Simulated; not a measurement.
# C₁₃H₁₀N₂: one molecule under many settings

How do the results and run time of C₁₃H₁₀N₂ respond when the settings are drawn wide?

Computed with an electronic-structure code, Gaussian basis. Level: the settings change from run to run.

4 further runs of the same task are left out: 4 that didn't finish.

### Step 1. The molecule

The geometry comes from an earlier relaxation with r2SCAN-D4/def2-SVP; it is a stationary point, not always the lowest conformer.

SMILES `N#CC1=C(c2cccnc2)C2C=CC1C2`, 25 atoms, charge 0, spin multiplicity 1.

Atoms are counted from 1 here; the program's logs count them from 0.

Bond lengths: N1–C2 1.170 Å, C2–C3 1.408 Å, C3–C4 1.369 Å, C3–C14 1.547 Å, C4–C5 1.453 Å, C4–C11 1.545 Å, C5–C6 1.412 Å, C5–C10 1.414 Å, C6–C7 1.390 Å, C6–H16 1.093 Å, C7–C8 1.401 Å, C7–H17 1.093 Å, C8–N9 1.336 Å, C8–H18 1.097 Å, N9–C10 1.331 Å, C10–H19 1.097 Å, C11–C12 1.536 Å, C11–C15 1.550 Å and more. Angles: N1–C2–C3 178.2°, C2–C3–C4 129.3°, C2–C3–C14 123.1°, C4–C3–C14 107.3°, C3–C4–C5 130.2°, C3–C4–C11 105.3°, C5–C4–C11 124.3°, C4–C5–C6 122.9°, C4–C5–C10 120.4°, C6–C5–C10 116.7°, C5–C6–C7 119.1°, C5–C6–H16 120.6°, C7–C6–H16 120.4°, C6–C7–C8 118.9°, C6–C7–H17 120.8°, C8–C7–H17 120.4°, C7–C8–N9 123.2°, C7–C8–H18 120.4° and more.

### Step 2. B3LYP/aug-cc-pVDZ

in.yaml

```yaml
crystal:
  periodic: [false, false, false]
  atoms:
    - {symbol: N, position_ang: [-0.577077, 3.565611, -0.501780]}
    - {symbol: C, position_ang: [-0.796151, 2.436251, -0.288084]}
    - {symbol: C, position_ang: [-1.099864, 1.088515, -0.016623]}
    - {symbol: C, position_ang: [-0.253385, 0.028772, 0.167699]}
    - {symbol: C, position_ang: [1.198287, -0.026004, 0.148760]}
    - {symbol: C, position_ang: [2.011674, 1.119497, 0.289529]}
    - {symbol: C, position_ang: [3.393908, 0.975855, 0.243707]}
    - {symbol: C, position_ang: [3.935235, -0.303025, 0.061779]}
    - {symbol: N, position_ang: [3.187314, -1.401618, -0.076544]}
    - {symbol: C, position_ang: [1.864613, -1.260438, -0.029483]}
    - {symbol: C, position_ang: [-1.169946, -1.207174, 0.306674]}
    - {symbol: C, position_ang: [-1.852062, -1.412494, -1.054713]}
    - {symbol: C, position_ang: [-2.673762, -0.369289, -1.243030]}
    - {symbol: C, position_ang: [-2.543771, 0.532759, -0.007040]}
    - {symbol: C, position_ang: [-2.345984, -0.554297, 1.076987]}
    - {symbol: H, position_ang: [1.563164, 2.104775, 0.439352]}
    - {symbol: H, position_ang: [4.050118, 1.843506, 0.353625]}
    - {symbol: H, position_ang: [5.022844, -0.445189, 0.026111]}
    - {symbol: H, position_ang: [1.279949, -2.179715, -0.160088]}
    - {symbol: H, position_ang: [-0.700366, -2.090543, 0.757473]}
    - {symbol: H, position_ang: [-1.625975, -2.227246, -1.745319]}
    - {symbol: H, position_ang: [-3.275791, -0.134649, -2.122768]}
    - {symbol: H, position_ang: [-3.327328, 1.287095, 0.140380]}
    - {symbol: H, position_ang: [-2.053885, -0.144434, 2.056791]}
    - {symbol: H, position_ang: [-3.211732, -1.226512, 1.176606]}
basis:
  gaussian: {orbitals: aug-cc-pVDZ}
hamiltonian: {xc: {name: B3LYP}}
```

Launch:

```console
> dft run in.yaml --threads 4 --pin off --events-out ev --progress --plain --max-ram 6963MiB
```

Standard output:

```text
Functional definition: B3LYP
  name "B3LYP"
  cite "Stephens, Devlin, Chabalowski & Frisch, J. Phys. Chem. 98, 11623 (1994) doi:10.1021/j100096a001"
  cite "Becke, Phys. Rev. A 38, 3098 (1988) doi:10.1103/PhysRevA.38.3098"
  cite "Lee, Yang & Parr, Phys. Rev. B 37, 785 (1988) doi:10.1103/PhysRevB.37.785"
  cite "Vosko, Wilk & Nusair, Can. J. Phys. 58, 1200 (1980) doi:10.1139/p80-159"
  parameter a0 = 0.2
  parameter ax = 0.72
  parameter ac = 0.81
  exchange = (1 - a0 - ax)*slater_x + ax*b88_x + a0*exact_x
  correlation = (1 - ac)*vwn_rpa_c + ac*lyp_c
4038 factors; their error is unknown
mean field evaluation 1: about -16600.6376 eV, gradient 9.4e1 eV
mean field evaluation 2: about -16581.2758 eV, gradient 1.3e2 eV
mean field evaluation 4: about -16622.9830 eV, gradient 1.1e1 eV
mean field evaluation 8: about -16623.2879 eV, gradient 1.9e-1 eV
mean field evaluation 16: about -16623.2342 eV, gradient 5.4e-3 eV
mean field -16623.23420518 eV, -610.8925894075 hartree, gradient 3.7e-5 eV, S^2 0.000000; 0 other end points of the search recorded, 0 dependent functions left out
reference -16623.23473575 eV, -610.8926089055 hartree; 51, 51 occupied and 384, 384 virtual orbitals, 4038 factors
Total energy: -16623.23473575 eV, -610.8926089055 hartree
```

Wall time 37 s (4 threads of Arm Neoverse V1, shared host); peak memory 2 GiB.

### Step 3. B3LYP5/def2-SVP

This run has atoms shaken by 0.15 Å.

in.yaml

```yaml
crystal:
  periodic: [false, false, false]
  atoms:
    - {symbol: N, position_ang: [-0.635614, 3.681101, -0.464252]}
    - {symbol: C, position_ang: [-0.871597, 2.742714, -0.487180]}
    - {symbol: C, position_ang: [-1.117131, 1.001961, -0.141036]}
    - {symbol: C, position_ang: [-0.501539, -0.070726, 0.319205]}
    - {symbol: C, position_ang: [1.289104, -0.190914, 0.094104]}
    - {symbol: C, position_ang: [1.942289, 1.009198, 0.195961]}
    - {symbol: C, position_ang: [3.386769, 1.123994, 0.239962]}
    - {symbol: C, position_ang: [4.057104, -0.391560, 0.159024]}
    - {symbol: N, position_ang: [3.192333, -1.553936, -0.062887]}
    - {symbol: C, position_ang: [1.574868, -1.013159, 0.170350]}
    - {symbol: C, position_ang: [-1.119783, -1.208558, 0.365561]}
    - {symbol: C, position_ang: [-1.905200, -1.304496, -0.983209]}
    - {symbol: C, position_ang: [-2.724095, -0.480680, -1.069031]}
    - {symbol: C, position_ang: [-2.494455, 0.635730, 0.007600]}
    - {symbol: C, position_ang: [-2.652808, -0.192380, 1.037915]}
    - {symbol: H, position_ang: [1.517439, 2.093612, 0.318044]}
    - {symbol: H, position_ang: [4.050965, 1.955406, 0.242478]}
    - {symbol: H, position_ang: [5.108154, -0.508967, 0.130401]}
    - {symbol: H, position_ang: [1.612344, -2.456607, -0.257129]}
    - {symbol: H, position_ang: [-0.632838, -2.016499, 0.781254]}
    - {symbol: H, position_ang: [-1.862593, -2.319983, -1.842023]}
    - {symbol: H, position_ang: [-3.016567, -0.240500, -2.285001]}
    - {symbol: H, position_ang: [-3.613918, 1.237210, 0.065983]}
    - {symbol: H, position_ang: [-2.122982, 0.011733, 2.270158]}
    - {symbol: H, position_ang: [-3.104310, -1.202801, 1.344112]}
basis:
  gaussian: {orbitals: def2-SVP}
hamiltonian: {xc: {name: B3LYP5}}
output: {forces: true}
```

Same command.

Standard output:

```text
Functional definition: B3LYP5
  name "B3LYP5"
  cite "Stephens, Devlin, Chabalowski & Frisch, J. Phys. Chem. 98, 11623 (1994) doi:10.1021/j100096a001"
  cite "Becke, Phys. Rev. A 38, 3098 (1988) doi:10.1103/PhysRevA.38.3098"
  cite "Lee, Yang & Parr, Phys. Rev. B 37, 785 (1988) doi:10.1103/PhysRevB.37.785"
  cite "Vosko, Wilk & Nusair, Can. J. Phys. 58, 1200 (1980) doi:10.1139/p80-159"
  parameter a0 = 0.2
  parameter ax = 0.72
  parameter ac = 0.81
  exchange = (1 - a0 - ax)*slater_x + ax*b88_x + a0*exact_x
  correlation = (1 - ac)*vwn5_c + ac*lyp_c
2696 factors; integrals over basis functions are off by at most 1.6e-3 eV
mean field evaluation 1: about -16529.2311 eV, gradient 1.1e2 eV
mean field evaluation 2: about -16435.5541 eV, gradient 2.1e2 eV
mean field evaluation 4: about -16557.3136 eV, gradient 3.6e1 eV
mean field evaluation 8: about -16560.3242 eV, gradient 9.6e-1 eV
mean field evaluation 16: about -16561.0372 eV, gradient 1.4e-2 eV
mean field -16561.03724841 eV, -608.6068934049 hartree, gradient 3.5e-5 eV, S^2 0.000000; 0 other end points of the search recorded, 0 dependent functions left out
the calculation of the forces begins
reference -16561.03760028 eV, -608.6069063357 hartree; 51, 51 occupied and 209, 209 virtual orbitals, 2696 factors
Total energy: -16561.03760028 eV, -608.6069063357 hartree
Atom 0 at    -0.635614     3.681101    -0.464252 Å, force    10.611764    44.035214     0.588518 eV/Å
Atom 1 at    -0.871597     2.742714    -0.487180 Å, force   -10.329101   -49.352230     0.601599 eV/Å
Atom 2 at    -1.117131     1.001961    -0.141036 Å, force     0.096189     7.795993     0.000055 eV/Å
Atom 3 at    -0.501539    -0.070726     0.319205 Å, force     9.084070     6.923695    -1.945460 eV/Å
Atom 4 at     1.289104    -0.190914     0.094104 Å, force   -40.170472   102.581014    -6.472269 eV/Å
Atom 5 at     1.942289     1.009198     0.195961 Å, force     5.617082     7.842067     0.486553 eV/Å
Atom 6 at     3.386769     1.123994     0.239962 Å, force    -2.941501    -7.030398    -0.440143 eV/Å
Atom 7 at     4.057104    -0.391560     0.159024 Å, force    -6.848961    -1.069374    -1.418623 eV/Å
Atom 8 at     3.192333    -1.553936    -0.062887 Å, force     2.853882     7.067041     2.496279 eV/Å
Atom 9 at     1.574868    -1.013159     0.170350 Å, force    41.490306  -111.676266     4.669983 eV/Å
Atom 10 at    -1.119783    -1.208558     0.365561 Å, force    -6.446474    -3.338841    -1.150370 eV/Å
Atom 11 at    -1.905200    -1.304496    -0.983209 Å, force    10.399361   -16.575153    -0.186442 eV/Å
Atom 12 at    -2.724095    -0.480680    -1.069031 Å, force   -10.748224    12.609899    -7.728834 eV/Å
Atom 13 at    -2.494455     0.635730     0.007600 Å, force    -7.602554     3.465840    -5.179676 eV/Å
Atom 14 at    -2.652808    -0.192380     1.037915 Å, force     4.018908    -8.437591    12.094021 eV/Å
Atom 15 at     1.517439     2.093612     0.318044 Å, force    -0.124846    -2.290493    -0.416757 eV/Å
Atom 16 at     4.050965     1.955406     0.242478 Å, force     0.175597     1.050503     0.236877 eV/Å
Atom 17 at     5.108154    -0.508967     0.130401 Å, force     1.467640    -0.303950    -0.067825 eV/Å
Atom 18 at     1.612344    -2.456607    -0.257129 Å, force    -2.124057     3.634161     1.761484 eV/Å
Atom 19 at    -0.632838    -2.016499     0.781254 Å, force     0.760939    -2.320213     1.232280 eV/Å
Atom 20 at    -1.862593    -2.319983    -1.842023 Å, force     0.431392     3.154799     2.887198 eV/Å
Atom 21 at    -3.016567    -0.240500    -2.285001 Å, force    -0.270688    -0.341414     3.634741 eV/Å
Atom 22 at    -3.613918     1.237210     0.065983 Å, force     3.388736     0.033044    -0.643786 eV/Å
Atom 23 at    -2.122982     0.011733     2.270158 Å, force    -1.688434     0.553473    -3.528155 eV/Å
Atom 24 at    -3.104310    -1.202801     1.344112 Å, force    -1.100555     1.989178    -1.511246 eV/Å
Dipole moment:    -0.269275    -0.411688     0.148537 e Å
```

Wall time 12 s (4 threads of Arm Neoverse V1, shared host); peak memory 1.1 GiB.

Largest force 119.226 eV/Å, dipole 2.47 D.

### Step 4. wB97X-V/def2-SVP

Options: atoms shaken by 0.03 Å, density fitting with def2-universal-jkfit.

in.yaml

```yaml
crystal:
  periodic: [false, false, false]
  atoms:
    - {symbol: N, position_ang: [-0.600294, 3.576353, -0.516082]}
    - {symbol: C, position_ang: [-0.728001, 2.458067, -0.267292]}
    - {symbol: C, position_ang: [-1.051047, 1.071406, -0.008214]}
    - {symbol: C, position_ang: [-0.259044, 0.038898, 0.169017]}
    - {symbol: C, position_ang: [1.189901, -0.016686, 0.149732]}
    - {symbol: C, position_ang: [2.021245, 1.150199, 0.297333]}
    - {symbol: C, position_ang: [3.374492, 1.029055, 0.210459]}
    - {symbol: C, position_ang: [3.950419, -0.326278, 0.067224]}
    - {symbol: N, position_ang: [3.218518, -1.425318, -0.067923]}
    - {symbol: C, position_ang: [1.875166, -1.266945, -0.063303]}
    - {symbol: C, position_ang: [-1.176437, -1.157005, 0.293449]}
    - {symbol: C, position_ang: [-1.843056, -1.381198, -1.040097]}
    - {symbol: C, position_ang: [-2.656317, -0.375976, -1.250281]}
    - {symbol: C, position_ang: [-2.504589, 0.532385, -0.003203]}
    - {symbol: C, position_ang: [-2.333267, -0.600066, 1.101390]}
    - {symbol: H, position_ang: [1.562200, 2.138640, 0.410017]}
    - {symbol: H, position_ang: [4.087140, 1.797560, 0.332753]}
    - {symbol: H, position_ang: [5.009719, -0.417163, -0.005427]}
    - {symbol: H, position_ang: [1.289384, -2.174059, -0.193237]}
    - {symbol: H, position_ang: [-0.711089, -2.147811, 0.727296]}
    - {symbol: H, position_ang: [-1.652386, -2.259767, -1.754213]}
    - {symbol: H, position_ang: [-3.275677, -0.163631, -2.085911]}
    - {symbol: H, position_ang: [-3.258475, 1.278307, 0.146133]}
    - {symbol: H, position_ang: [-2.057245, -0.132636, 2.105911]}
    - {symbol: H, position_ang: [-3.268047, -1.230989, 1.160820]}
basis:
  gaussian: {orbitals: def2-SVP, fitting: {mean_field: def2-universal-jkfit}}
hamiltonian: {xc: {name: wB97X-V}}
scf: {omitted_lower_state_checks: [starts]}
```

Launched as before.

Standard output:

```text
Functional definition: wB97X-V
  name "wB97X-V"
  cite "Mardirossian & Head-Gordon, Phys. Chem. Chem. Phys. 16, 9904 (2014) doi:10.1039/C3CP54374A"
  cite "Becke, J. Chem. Phys. 107, 8554 (1997) doi:10.1063/1.475007"
  cite "Vydrov & Van Voorhis, J. Chem. Phys. 133, 244103 (2010) doi:10.1063/1.3521275"
  parameter omega = 0.3/bohr
  parameter cx = 0.167
  parameter cx1 = 0.603
  parameter cx2 = 1.194
  parameter css0 = 0.556
  parameter css1 = -0.257
  parameter cos0 = 1.219
  parameter cos1 = -1.850
  parameter b = 6.0
  parameter c = 0.01
  exchange = spin_sum(e_x_unif_sr(omega)*poly(b97_u_x, 1 - cx, cx1, cx2)) + cx*exact_x_sr(omega) + exact_x_lr(omega)
  correlation = spin_sum(e_c_pw_same_spin*poly(b97_u_same, css0, css1))
      + integral(e_c_pw_opposite_spin*poly(b97_u_opposite, cos0, cos1)) + vv10(b, c)
these checks for a lower state are left out or cut short: starts
1309 factors; integrals over basis functions are off by at most 2.3e-1 eV
1309 factors; integrals over basis functions are off by at most 3.2e-7 eV
mean field evaluation 1: about -16597.8693 eV, gradient 5.1e1 eV
mean field evaluation 2: about -16599.3393 eV, gradient 5.0e1 eV
mean field evaluation 4: about -16604.3533 eV, gradient 4.2e0 eV
mean field evaluation 8: about -16604.4059 eV, gradient 1.2e-1 eV
mean field evaluation 16: about -16604.4059 eV, gradient 2.0e-4 eV
mean field -16604.40592374 eV, -610.2006628270 hartree, gradient 5.0e-5 eV, S^2 0.000000; 0 other end points of the search recorded, 0 dependent functions left out
reference -16604.40592137 eV, -610.2006627397 hartree; 51, 51 occupied and 209, 209 virtual orbitals, 1309 factors
Total energy: -16604.40592137 eV, -610.2006627397 hartree
Checks for a lower state left out: starts
```

It took 24 s on 4 threads of Arm Neoverse V1, shared host; peak memory 1.6 GiB.

### Step 5. r2SCAN50/def2-SVP

Options: atoms shaken by 0.03 Å, a grid of angular degree 23, a point charge of -1.00 e beside it.

in.yaml

```yaml
crystal:
  periodic: [false, false, false]
  atoms:
    - {symbol: N, position_ang: [-0.582860, 3.559973, -0.438226]}
    - {symbol: C, position_ang: [-0.833852, 2.411202, -0.274806]}
    - {symbol: C, position_ang: [-1.153517, 1.019500, 0.000743]}
    - {symbol: C, position_ang: [-0.254618, 0.023603, 0.143282]}
    - {symbol: C, position_ang: [1.207763, -0.021722, 0.180033]}
    - {symbol: C, position_ang: [2.007633, 1.134205, 0.288992]}
    - {symbol: C, position_ang: [3.329508, 0.908246, 0.249870]}
    - {symbol: C, position_ang: [3.993966, -0.268173, 0.092279]}
    - {symbol: N, position_ang: [3.160526, -1.373060, -0.089191]}
    - {symbol: C, position_ang: [1.855094, -1.262174, 0.049816]}
    - {symbol: C, position_ang: [-1.205968, -1.226706, 0.317583]}
    - {symbol: C, position_ang: [-1.826201, -1.424291, -1.014322]}
    - {symbol: C, position_ang: [-2.667272, -0.357529, -1.204532]}
    - {symbol: C, position_ang: [-2.536166, 0.506731, 0.019362]}
    - {symbol: C, position_ang: [-2.379686, -0.558499, 1.059946]}
    - {symbol: H, position_ang: [1.516287, 2.042850, 0.459149]}
    - {symbol: H, position_ang: [4.054447, 1.826270, 0.370934]}
    - {symbol: H, position_ang: [4.993915, -0.450627, 0.044778]}
    - {symbol: H, position_ang: [1.277351, -2.170040, -0.177829]}
    - {symbol: H, position_ang: [-0.658520, -2.092278, 0.722276]}
    - {symbol: H, position_ang: [-1.634397, -2.196298, -1.734973]}
    - {symbol: H, position_ang: [-3.199632, -0.145960, -2.154006]}
    - {symbol: H, position_ang: [-3.277303, 1.320370, 0.155749]}
    - {symbol: H, position_ang: [-2.013751, -0.168529, 2.038578]}
    - {symbol: H, position_ang: [-3.276239, -1.244233, 1.173029]}
basis:
  gaussian: {orbitals: def2-SVP, final_grid: {core_spheres: 8, valence_spheres: 7, degree: 23}, point_charges: [{charge: -1.00, position_ang: [9.593, 0.946, 0.157]}]}
hamiltonian: {xc: {name: r2SCAN50}}
output: {forces: true}
```

Launched as before.

Standard output:

```text
Functional definition: r2SCAN50
  name "r2SCAN50"
  cite "Bursch, Neugebauer, Ehlert & Grimme, J. Chem. Phys. 156, 134105 (2022) doi:10.1063/5.0086040"
  cite "Furness, Kaplan, Ning, Perdew & Sun, J. Phys. Chem. Lett. 11, 8208 (2020) doi:10.1021/acs.jpclett.0c02405"
  cite "Furness, Kaplan, Ning, Perdew & Sun, J. Phys. Chem. Lett. 11, 9248 (2020) doi:10.1021/acs.jpclett.0c03077"
  parent r2scan
  parameter a = 0.5
  parameter k0 = 0.174
  parameter k1 = 0.065
  parameter a1 = 4.9479
  exchange = (1 - a)*r2scan_x(k0 = k0, k1 = k1, a1 = a1) + a*exact_x
  correlation = r2scan_c
2699 factors; integrals over basis functions are off by at most 1.5e-3 eV
mean field evaluation 1: about -16585.9757 eV, gradient 5.4e1 eV
mean field evaluation 2: about -16587.2257 eV, gradient 5.4e1 eV
mean field evaluation 4: about -16593.3483 eV, gradient 5.8e0 eV
mean field evaluation 8: about -16594.9166 eV, gradient 5.5e-1 eV
mean field evaluation 16: about -16594.9177 eV, gradient 8.8e-4 eV
mean field -16594.91774826 eV, -609.8519788091 hartree, gradient 3.3e-5 eV, S^2 0.000000; 0 other end points of the search recorded, 0 dependent functions left out
the calculation of the forces begins
reference -16594.91775787 eV, -609.8519791624 hartree; 51, 51 occupied and 209, 209 virtual orbitals, 2699 factors
Total energy: -16594.91775787 eV, -609.8519791624 hartree
Atom 0 at    -0.582860     3.559973    -0.438226 Å, force    -1.043258    -4.594846     0.558439 eV/Å
Atom 1 at    -0.833852     2.411202    -0.274806 Å, force     0.619217     3.173331    -0.149736 eV/Å
Atom 2 at    -1.153517     1.019500     0.000743 Å, force     2.711261     2.475918    -0.560541 eV/Å
Atom 3 at    -0.254618     0.023603     0.143282 Å, force    -0.848621    -0.430021     0.886439 eV/Å
Atom 4 at     1.207763    -0.021722     0.180033 Å, force    -0.776700     0.246304     0.012537 eV/Å
Atom 5 at     2.007633     1.134205     0.288992 Å, force    -2.025150    -3.233198    -0.083162 eV/Å
Atom 6 at     3.329508     0.908246     0.249870 Å, force     5.200881     4.729233     0.755122 eV/Å
Atom 7 at     3.993966    -0.268173     0.092279 Å, force    -6.908829    -3.194334    -0.743918 eV/Å
Atom 8 at     3.160526    -1.373060    -0.089191 Å, force     1.713545     0.960103     1.014199 eV/Å
Atom 9 at     1.855094    -1.262174     0.049816 Å, force     0.803415     0.504952    -1.384639 eV/Å
Atom 10 at    -1.205968    -1.226706     0.317583 Å, force     1.600520    -0.004820     0.112744 eV/Å
Atom 11 at    -1.826201    -1.424291    -1.014322 Å, force    -2.428359     2.121877    -0.955263 eV/Å
Atom 12 at    -2.667272    -0.357529    -1.204532 Å, force     0.970076    -2.321739    -1.262665 eV/Å
Atom 13 at    -2.536166     0.506731     0.019362 Å, force    -1.597374     0.943135    -0.486512 eV/Å
Atom 14 at    -2.379686    -0.558499     1.059946 Å, force     0.050209    -1.344475     1.783830 eV/Å
Atom 15 at     1.516287     2.042850     0.459149 Å, force    -0.118442     1.554074     0.043512 eV/Å
Atom 16 at     4.054447     1.826270     0.370934 Å, force    -1.691606    -1.747483    -0.226268 eV/Å
Atom 17 at     4.993915    -0.450627     0.044778 Å, force     2.989517    -0.129826    -0.111660 eV/Å
Atom 18 at     1.277351    -2.170040    -0.177829 Å, force     0.202747     0.334000     0.418595 eV/Å
Atom 19 at    -0.658520    -2.092278     0.722276 Å, force    -0.621756     0.322644     0.192220 eV/Å
Atom 20 at    -1.634397    -2.196298    -1.734973 Å, force     0.229129    -0.275072    -0.115214 eV/Å
Atom 21 at    -3.199632    -0.145960    -2.154006 Å, force     0.292133     0.012836     0.951266 eV/Å
Atom 22 at    -3.277303     1.320370     0.155749 Å, force     0.243825    -0.737872    -0.006186 eV/Å
Atom 23 at    -2.013751    -0.168529     2.038578 Å, force    -0.622102    -0.225028    -0.560561 eV/Å
Atom 24 at    -3.276239    -1.244233     1.173029 Å, force     1.122080     0.869039    -0.086898 eV/Å
Dipole moment:     0.187952    -0.519147     0.203500 e Å
```

It took 13 s on 4 threads of Arm Neoverse V1, shared host; peak memory 1.1 GiB.

Largest force 7.648 eV/Å, dipole 2.83 D.

### Step 6. The runs in one table

| level | charge | multiplicity | geometry | functions | energy (eV) | time |
| --- | --- | --- | --- | --- | --- | --- |
| B3LYP/aug-cc-pVDZ | 0 | 1 | relaxed | 435 | -16623.235 | 37 s |
| B3LYP5/def2-SVP | 0 | 1 | shaken | 260 | -16561.038 | 12 s |
| wB97X-V/def2-SVP | 0 | 1 | shaken | 260 | -16604.406 | 24 s |
| r2SCAN50/def2-SVP | 0 | 1 | shaken, point charge | 260 | -16594.918 | 13 s |

### Step 7. Summary of results

| quantity | value |
| --- | --- |
| runs | 4 |
| quickest | B3LYP5/def2-SVP, 12 s |
| slowest | B3LYP/aug-cc-pVDZ, 37 s |

The runs differ in state or geometry as well as level, so their energies can't be set against each other. B3LYP/aug-cc-pVDZ took 3 times as long as B3LYP5/def2-SVP. The jobs differ in tasks and options as well as level.
